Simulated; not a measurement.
# Cr on a Ca site in CaO, part 2 of 3

Aim: make a Cr on a Ca site in a supercell of 32 atoms of CaO, relax it, in the charges +1, 0, -1, and find its formation energy, moment and surroundings.

DFT PBE, scalar-relativistic, plane waves, PAW.

**10. The log goes on: Cr on a Ca site (a), charge +1, atoms relaxed at the host's cell**

The log, continued:

```text
  atom   2  Ca     0.00000000    -0.00025800     0.00025800
  atom   3  Ca    -0.00000000     0.00000000    -0.00000000
  atom   4  Ca    -0.00025800     0.00025800     0.00000000
  atom   5  Ca    -0.00000000     0.00025800    -0.00025800
  atom   6  Ca    -0.00025800    -0.00000000     0.00025800
  atom   7  Ca     0.00025800     0.00025800    -0.00000000
  atom   8  Ca    -0.00000000    -0.00000000    -0.00000000
  atom   9  Ca     0.00025800     0.00000000     0.00025800
  atom  10  Ca     0.00000000    -0.00025800    -0.00025800
  atom  11  Ca    -0.00000000     0.00000000    -0.00000000
  atom  12  Ca     0.00025800    -0.00025800     0.00000000
  atom  13  Ca    -0.00000000     0.00025800     0.00025800
  atom  14  Ca    -0.00025800     0.00000000    -0.00025800
  atom  15  Ca    -0.00025800    -0.00025800     0.00000000
  atom  16  Ca     0.00025800     0.00000000    -0.00025800
  atom  17  O      0.01323181    -0.00000000    -0.00000000
  atom  18  O     -0.00000000     0.00000000    -0.00000000
  atom  19  O     -0.01323181     0.00000000     0.00000000
  atom  20  O      0.00000000     0.01323181     0.00000000
  atom  21  O     -0.00000000     0.00000000     0.00000000
  atom  22  O      0.00000000     0.00000000     0.01323181
  atom  23  O     -0.00000000    -0.00000000     0.00000000
  atom  24  O     -0.00000000    -0.00000000     0.00000000
  atom  25  O      0.00000000    -0.00000000     0.00000000
  atom  26  O      0.00000000    -0.00000000     0.00000000
  atom  27  O     -0.00000000     0.00000000    -0.00000000
  atom  28  O      0.00000000    -0.00000000    -0.00000000
  atom  29  O     -0.00000000     0.00000000     0.00000000
  atom  30  O     -0.00000000    -0.00000000    -0.01323181
  atom  31  O     -0.00000000    -0.01323181     0.00000000
  atom  32  O      0.00000000     0.00000000    -0.00000000
  max |Σ_I F_I| component: 3.47e-18 eV/Å
--- Charged-cell corrections in eV (Makov–Payne, q = +1.000 e, ε = 16.736) ---
  F (periodic)     = -39770.474566  (uncorrected; the corrections below are reported, never added to it)
  E_corr1          = +0.162041  (monopole, q²α_M/2εL)
  F Makov-Payne    = -39770.312526  (F + E_corr1; no measured alignment; for a localised charge, not one spread in a band: unchecked)
  no potential alignment in this run, which stands beside a crystal: run the host's input off dft write-host-input, and read the two finished runs by dft place-levels (neither reads a slab, a wire or a sheet, whose cell leaves a vacuum)
--- Band table (eV) ---
[... 4 lines left out ...]
--- Relaxed structure (5 steps of the walk, 5 accepted, 0 SCFs on fresh bases) ---
  F+E_penalty+E_count = -39770.47456639 eV   max|allowed force component| = 1.323e-2 eV/Å
  atoms:
    - { symbol: Cr, position: [0.0, 0.25000000000000006, 0.75] }
    - { symbol: Ca, position: [0.752514337258738, 0.2500000000000001, 0.9974856627412619] }
    - { symbol: Ca, position: [0.49999999999999994, 0.24999999999999994, 0.25] }
    - { symbol: Ca, position: [0.247485662741262, 0.002514337258737953, 0.7499999999999998] }
    - { symbol: Ca, position: [0.24748566274126207, 0.24999999999999992, 0.502514337258738] }
    - { symbol: Ca, position: [1.0, 1.002514337258738, 0.9974856627412619] }
    - { symbol: Ca, position: [0.752514337258738, 0.002514337258737981, 0.2550286745174759] }
    - { symbol: Ca, position: [0.5, 0.75, 0.7499999999999999] }
    - { symbol: Ca, position: [0.5050286745174759, 0.0025143372587380164, 0.502514337258738] }
    - { symbol: Ca, position: [0.24748566274126202, 0.7449713254825241, 0.997485662741262] }
    - { symbol: Ca, position: [0.0, 0.75, 0.25000000000000006] }
    - { symbol: Ca, position: [0.752514337258738, 0.49748566274126205, 0.75] }
    - { symbol: Ca, position: [0.752514337258738, 0.7550286745174759, 0.502514337258738] }
    - { symbol: Ca, position: [0.49497132548252404, 0.4974856627412619, 0.9974856627412619] }
    - { symbol: Ca, position: [0.24748566274126202, 0.49748566274126205, 0.24497132548252415] }
    - { symbol: Ca, position: [1.734723475976807e-18, 0.497485662741262, 0.5025143372587381] }
    - { symbol: O, position: [0.7753615016995241, 0.25000000000000006, 0.5253615016995241] }
    - { symbol: O, position: [0.5, 0.24999999999999994, 0.75] }
    - { symbol: O, position: [0.22463849830047586, 0.25, -0.025361501699524155] }
    - { symbol: O, position: [0.0, 0.025361501699524114, 0.5253615016995241] }
    - { symbol: O, position: [-5.330354255661708e-19, 0.25, 0.25] }
    - { symbol: O, position: [0.7753615016995241, 0.02536150169952415, 0.7499999999999999] }
    - { symbol: O, position: [0.5, 0.0, 0.0] }
    - { symbol: O, position: [0.25000000000000006, 0.7499999999999999, 0.49999999999999994] }
    - { symbol: O, position: [0.25, -3.310430537726755e-19, 0.25] }
    - { symbol: O, position: [-5.330354255661711e-19, 0.7499999999999999, 0.7499999999999999] }
    - { symbol: O, position: [0.7499999999999999, 0.7499999999999999, -4.600937357518529e-19] }
    - { symbol: O, position: [0.5, 0.5, 0.5] }
    - { symbol: O, position: [0.5, 0.75, 0.24999999999999997] }
    - { symbol: O, position: [0.2246384983004758, 0.4746384983004759, 0.75] }
    - { symbol: O, position: [0.0, 0.4746384983004759, -0.02536150169952414] }
    - { symbol: O, position: [0.75, 0.5, 0.24999999999999997] }
--- Löwdin populations: 32 sites ---
  site symbol       q [e]    m [muB]
     0     Cr     12.8369     2.8782
     1     Ca      8.3500     0.0032
     2     Ca      8.3487    -0.0012
     3     Ca      8.3500     0.0032
     4     Ca      8.3500     0.0032
     5     Ca      8.3500     0.0032
     6     Ca      8.3500     0.0032
     7     Ca      8.3487    -0.0012
     8     Ca      8.3500     0.0032
     9     Ca      8.3500     0.0032
    10     Ca      8.3487    -0.0012
    11     Ca      8.3500     0.0032
    12     Ca      8.3500     0.0032
    13     Ca      8.3500     0.0032
    14     Ca      8.3500     0.0032
    15     Ca      8.3500     0.0032
    16      O      7.1802     0.0048
    17      O      7.3227     0.0001
    18      O      7.1802     0.0048
    19      O      7.1802     0.0048
    20      O      7.3227     0.0001
    21      O      7.1802     0.0048
    22      O      7.3185     0.0010
    23      O      7.3185     0.0010
    24      O      7.3185     0.0010
    25      O      7.3227     0.0001
    26      O      7.3185     0.0010
    27      O      7.3185     0.0010
    28      O      7.3227     0.0001
    29      O      7.1802     0.0048
    30      O      7.1802     0.0048
    31      O      7.3185     0.0010
  spilling = 0.017890 (of n_electrons = 259.000000)
```

Run time: 49 s. Hardware: 4 threads of Arm Neoverse V2, shared host; peak memory 1.6 GiB.

The steps of the relaxation:

| step | energy from step 1 (eV/cell) | largest force component (eV/Å) |
| --- | --- | --- |
| 1 | 0.0000 | 1.3636 |
| 2 | -0.6152 | 0.4195 |
| 3 | -0.7588 | 0.1048 |
| 4 | -0.7702 | 0.0132 |
| 5 | -0.7702 | 0.0132 |

Step 1 is the start. Step 5 solves the same geometry again.

The largest move, 0.18 Å, is shared by several atoms, O17 among them.

Total moment 3.00 μB. The largest moments inside atomic spheres (μB): Cr1 (2.54).

**11. Charge +1, second spin start**

From the relaxed positions the run starts again with a total moment of 1 μB; the lower of the two states is kept.

input.yaml reads:

```yaml
crystal:
  lattice:
    - [-4.8307861657, 4.8307861657, -4.8307861657]
    - [4.8307861657, -4.8307861657, -4.8307861657]
    - [-4.8307861657, -4.8307861657, 4.8307861657]
  atoms:
    - { symbol: Cr, position: [0.0, 0.25, 0.75], spin: 1.0 }
    - { symbol: Ca, position: [0.7525143373, 0.25, 0.9974856627] }
    - { symbol: Ca, position: [0.5, 0.25, 0.25] }
    - { symbol: Ca, position: [0.2474856627, 0.0025143373, 0.75] }
    - { symbol: Ca, position: [0.2474856627, 0.25, 0.5025143373] }
    - { symbol: Ca, position: [1.0, 1.0025143373, 0.9974856627] }
    - { symbol: Ca, position: [0.7525143373, 0.0025143373, 0.2550286745] }
    - { symbol: Ca, position: [0.5, 0.75, 0.75] }
    - { symbol: Ca, position: [0.5050286745, 0.0025143373, 0.5025143373] }
    - { symbol: Ca, position: [0.2474856627, 0.7449713255, 0.9974856627] }
    - { symbol: Ca, position: [0.0, 0.75, 0.25] }
    - { symbol: Ca, position: [0.7525143373, 0.4974856627, 0.75] }
    - { symbol: Ca, position: [0.7525143373, 0.7550286745, 0.5025143373] }
    - { symbol: Ca, position: [0.4949713255, 0.4974856627, 0.9974856627] }
    - { symbol: Ca, position: [0.2474856627, 0.4974856627, 0.2449713255] }
    - { symbol: Ca, position: [0.0, 0.4974856627, 0.5025143373] }
    - { symbol: O, position: [0.7753615017, 0.25, 0.5253615017] }
    - { symbol: O, position: [0.5, 0.25, 0.75] }
    - { symbol: O, position: [0.2246384983, 0.25, -0.0253615017] }
    - { symbol: O, position: [0.0, 0.0253615017, 0.5253615017] }
    - { symbol: O, position: [0.0, 0.25, 0.25] }
    - { symbol: O, position: [0.7753615017, 0.0253615017, 0.75] }
    - { symbol: O, position: [0.5, 0.0, 0.0] }
    - { symbol: O, position: [0.25, 0.75, 0.5] }
    - { symbol: O, position: [0.25, 0.0, 0.25] }
    - { symbol: O, position: [0.0, 0.75, 0.75] }
    - { symbol: O, position: [0.75, 0.75, 0.0] }
    - { symbol: O, position: [0.5, 0.5, 0.5] }
    - { symbol: O, position: [0.5, 0.75, 0.25] }
    - { symbol: O, position: [0.2246384983, 0.4746384983, 0.75] }
    - { symbol: O, position: [0.0, 0.4746384983, -0.0253615017] }
    - { symbol: O, position: [0.75, 0.5, 0.25] }
  host:
    lattice:
      - [0.0, 2.4153930828, 2.4153930828]
      - [2.4153930828, 0.0, 2.4153930828]
      - [2.4153930828, 2.4153930828, 0.0]
    atoms:
      - { symbol: Ca, position: [0.0, 0.0, 0.0] }
      - { symbol: O, position: [0.5, 0.5, 0.5] }
total_charge: 1
basis:
  ecutwfc: 420
  xc_grid: 2
kpoints:
  mp_grid: { grid: [2, 2, 2], shift: [0.5, 0.5, 0.5] }
hamiltonian:
  xc: pbe
scf:
  occupations: { method: gaussian, width: 0.01 }
output:
  forces: true
  stress: false
  eigenvalues: true
  populations: true
  charged_corrections:
    defect_position: [0.0, 0.25, 0.75]
    epsilon: [[16.7363, 0.0, 0.0], [0.0, 16.7363, 0.0], [0.0, 0.0, 16.7363]]
  write_density: true
  write_potential: true
  elf: true
  volumetric_format: npy
magnetization:
  spin_polarized: true
relax:
  adjacent_minimum: "off"
  f_tol: 0.025
  max_steps: 45
```

On the command line:

```
dft run input.yaml --threads 4 --pin off --max-ram 6144MiB --backend cpu --events-out ev --progress --plain --runs-dir out
```

What it wrote, cut to the lines that bear on the results:

```text
Warning: RAYON_NUM_THREADS=4 ignored (pool sized by the plan → 4); use --threads N
[...]
[... 5 set-up lines as earlier in the session ...]
[...]
Crystal: 32 atoms, lattice volume = 450.934 Å³
[...]
  atom   5  Ca     0.00000000     0.00026004    -0.00026004
  atom   6  Ca    -0.00026004     0.00000000     0.00026004
  atom   7  Ca     0.00026004     0.00026004     0.00000000
  atom   8  Ca    -0.00000000    -0.00000000    -0.00000000
[...]
--- Charged-cell corrections in eV (Makov–Payne, q = +1.000 e, ε = 16.736) ---
  F (periodic)     = -39770.474566  (uncorrected; the corrections below are reported, never added to it)
[...]
  F Makov-Payne    = -39770.312526  (F + E_corr1; no measured alignment; for a localised charge, not one spread in a band: unchecked)
```

**12. More of the same log: Cr on a Ca site (a), charge +1, atoms relaxed at the host's cell, started again with a moment of 1 muB**

The log, continued, cut to the lines that bear on the results:

```text
  no potential alignment in this run, which stands beside a crystal: run the host's input off dft write-host-input, and read the two finished runs by dft place-levels (neither reads a slab, a wire or a sheet, whose cell leaves a vacuum)
--- Band table (eV) ---
[...]
--- Relaxed structure (2 steps of the walk, 2 accepted, 0 SCFs on fresh bases) ---
  F+E_penalty+E_count = -39770.47456643 eV   max|allowed force component| = 1.323e-2 eV/Å
[...]
    19      O      7.1802     0.0048
    20      O      7.3227     0.0001
    21      O      7.1802     0.0048
    22      O      7.3185     0.0010
    23      O      7.3185     0.0010
    24      O      7.3185     0.0010
    25      O      7.3227     0.0001
    26      O      7.3185     0.0010
    27      O      7.3185     0.0010
    28      O      7.3227     0.0001
    29      O      7.1802     0.0048
    30      O      7.1802     0.0048
    31      O      7.3185     0.0010
  spilling = 0.017890 (of n_electrons = 259.000000)
```

Run time: 24 s. Hardware: 4 threads of Arm Neoverse V2, shared host; peak memory 1.6 GiB.

Relaxation path:

| step | energy from step 1 (eV/cell) | largest force component (eV/Å) |
| --- | --- | --- |
| 1 | 0.0000 | 0.0131 |
| 2 | 0.0000 | 0.0132 |

Step 1 is the start. Step 2 solves the same geometry again.

Total moment 3.00 μB. The largest moments inside atomic spheres (μB): Cr1 (2.54).

Both starts end within 3 meV of each other, with 3.00 and 3.00 μB.

**13. Charge state -1**


input.yaml reads:

```yaml
crystal:
  lattice:
    - [-4.8307861657, 4.8307861657, -4.8307861657]
    - [4.8307861657, -4.8307861657, -4.8307861657]
    - [-4.8307861657, -4.8307861657, 4.8307861657]
  atoms:
    - { symbol: Cr, position: [0.0, 0.25, 0.75], spin: 3.0 }
    - { symbol: Ca, position: [0.7520757635, 0.25, 0.9979242365] }
    - { symbol: Ca, position: [0.5, 0.25, 0.25] }
    - { symbol: Ca, position: [0.2479242365, 0.0020757635, 0.75] }
    - { symbol: Ca, position: [0.2479242365, 0.25, 0.5020757635] }
    - { symbol: Ca, position: [1.0, 1.0020757635, 0.9979242365] }
    - { symbol: Ca, position: [0.7520757635, 0.0020757635, 0.2541515269] }
    - { symbol: Ca, position: [0.5, 0.75, 0.75] }
    - { symbol: Ca, position: [0.5041515269, 0.0020757635, 0.5020757635] }
    - { symbol: Ca, position: [0.2479242365, 0.7458484731, 0.9979242365] }
    - { symbol: Ca, position: [0.0, 0.75, 0.25] }
    - { symbol: Ca, position: [0.7520757635, 0.4979242365, 0.75] }
    - { symbol: Ca, position: [0.7520757635, 0.7541515269, 0.5020757635] }
    - { symbol: Ca, position: [0.4958484731, 0.4979242365, 0.9979242365] }
    - { symbol: Ca, position: [0.2479242365, 0.4979242365, 0.2458484731] }
    - { symbol: Ca, position: [0.0, 0.4979242365, 0.5020757635] }
    - { symbol: O, position: [0.7566770772, 0.25, 0.5066770772] }
    - { symbol: O, position: [0.5, 0.25, 0.75] }
    - { symbol: O, position: [0.2433229228, 0.25, -0.0066770772] }
    - { symbol: O, position: [0.0, 0.0066770772, 0.5066770772] }
    - { symbol: O, position: [0.0, 0.25, 0.25] }
    - { symbol: O, position: [0.7566770772, 0.0066770772, 0.75] }
    - { symbol: O, position: [0.5, 0.0, 0.0] }
    - { symbol: O, position: [0.25, 0.75, 0.5] }
    - { symbol: O, position: [0.25, 0.0, 0.25] }
    - { symbol: O, position: [0.0, 0.75, 0.75] }
    - { symbol: O, position: [0.75, 0.75, 0.0] }
    - { symbol: O, position: [0.5, 0.5, 0.5] }
    - { symbol: O, position: [0.5, 0.75, 0.25] }
    - { symbol: O, position: [0.2433229228, 0.4933229228, 0.75] }
    - { symbol: O, position: [0.0, 0.4933229228, -0.0066770772] }
    - { symbol: O, position: [0.75, 0.5, 0.25] }
  host:
    lattice:
      - [0.0, 2.4153930828, 2.4153930828]
      - [2.4153930828, 0.0, 2.4153930828]
      - [2.4153930828, 2.4153930828, 0.0]
    atoms:
      - { symbol: Ca, position: [0.0, 0.0, 0.0] }
      - { symbol: O, position: [0.5, 0.5, 0.5] }
total_charge: -1
basis:
  ecutwfc: 420
  xc_grid: 2
kpoints:
  mp_grid: { grid: [2, 2, 2], shift: [0.5, 0.5, 0.5] }
hamiltonian:
  xc: pbe
scf:
  occupations: { method: gaussian, width: 0.01 }
output:
  forces: true
  stress: false
  eigenvalues: true
  populations: true
  charged_corrections:
    defect_position: [0.0, 0.25, 0.75]
    epsilon: [[16.7363, 0.0, 0.0], [0.0, 16.7363, 0.0], [0.0, 0.0, 16.7363]]
  write_density: true
  write_potential: true
  elf: true
  volumetric_format: npy
magnetization:
  spin_polarized: true
relax:
  adjacent_minimum: "off"
  f_tol: 0.025
  max_steps: 45
```

On the command line:

```
dft run input.yaml --threads 4 --pin off --max-ram 6144MiB --backend cpu --events-out ev --progress --plain --runs-dir out
```

What it wrote, cut to the lines that bear on the results:

```text
Warning: RAYON_NUM_THREADS=4 ignored (pool sized by the plan → 4); use --threads N
[...]
[... 5 set-up lines as earlier in the session ...]
[...]
Crystal: 32 atoms, lattice volume = 450.934 Å³
[...]
spin=Collinear: Resta preconditioning applied to the charge; magnetization (m = ρ↑ − ρ↓) channel mixes plain (no charge-response kernel on spin).
[...]
relax step   1: F+E_penalty+E_count = -39749.08548077 eV  Δ(F+E_penalty+E_count) = +0.000e0 eV  max|allowed force component| = 6.871e-1 eV/Å  Δτ_max = 0.0000 Å  (15 SCF iters, dr2 threshold 1.56e-5 eV, accepted)
[...]
relax step   2: F+E_penalty+E_count = -39749.37246304 eV  Δ(F+E_penalty+E_count) = -2.870e-1 eV  max|allowed force component| = 4.115e-1 eV/Å  Δτ_max = 0.0795 Å  (8 SCF iters, dr2 threshold 2.95e-5 eV, accepted)
[...]
```

**14. More of the same log: Cr on a Ca site (a), charge -1, atoms relaxed at the host's cell**

The log, continued, cut to the lines that bear on the results:

```text
SCF iter   1: F=—  HF=-39749.312941 eV  |F-HF|=—  |Δ(HF+E_count)|=         —  Δρ=3.88e-3 (↑3.88e-3 ↓3.62e-3)  dr2=9.91e-2  dr2_m=7.79e-3  M=5.000 μB ∫|m|=5.048 μB  β_m=0.65  ethr=3.80e-5  ⟨swp⟩=2.0  Hψ=2296  notcnv=0  defer=108
[...]
spin=Collinear: Resta preconditioning applied to the charge; magnetization (m = ρ↑ − ρ↓) channel mixes plain (no charge-response kernel on spin).
[...]
  F (periodic)     = -39749.449270  (uncorrected; the corrections below are reported, never added to it)
[...]
  F Makov-Payne    = -39749.287229  (F + E_corr1; no measured alignment; for a localised charge, not one spread in a band: unchecked)
  no potential alignment in this run, which stands beside a crystal: run the host's input off dft write-host-input, and read the two finished runs by dft place-levels (neither reads a slab, a wire or a sheet, whose cell leaves a vacuum)
--- Band table (eV) ---
[...]
```

**15. The log goes on: Cr on a Ca site (a), charge -1, atoms relaxed at the host's cell**

The log, continued, cut to the lines that bear on the results:

```text
[...]
--- Relaxed structure (5 steps of the walk, 4 accepted, 0 SCFs on fresh bases) ---
  F+E_penalty+E_count = -39749.44926987 eV   max|allowed force component| = 5.750e-3 eV/Å
  atoms:
    - { symbol: Cr, position: [0.0, 0.25000000000000006, 0.75] }
    - { symbol: Ca, position: [0.7525409839713785, 0.25000000000000006, 0.9974590160286213] }
    - { symbol: Ca, position: [0.49999999999999994, 0.24999999999999994, 0.25] }
[...]
    19      O      7.2909     0.0170
    20      O      7.3370     0.0003
    21      O      7.2909     0.0170
    22      O      7.3329     0.0004
    23      O      7.3329     0.0004
    24      O      7.3329     0.0004
    25      O      7.3370     0.0003
    26      O      7.3329     0.0004
    27      O      7.3329     0.0004
    28      O      7.3370     0.0003
    29      O      7.2909     0.0170
    30      O      7.2909     0.0170
    31      O      7.3329     0.0004
  spilling = 0.019500 (of n_electrons = 261.000000)
```

It took 62 s on 4 threads of Arm Neoverse V2, shared host; peak memory 1.7 GiB.

Relaxation path:

```csv
step,energy from step 1 (eV/cell),largest force component (eV/Å)
1,0.0000,0.6871
2,-0.2870,0.4115
3x,-0.2232,0.6801
4,-0.3617,0.0524
5,-0.3638,0.0057
```

Step 1 is the start. 1 step was tried and not accepted (marked x).

The largest move, 0.14 Å, is shared by several atoms, O22 among them.

Total moment 5.00 μB. The largest moments inside atomic spheres (μB): Cr1 (3.89).

[end of part 2 of 3]
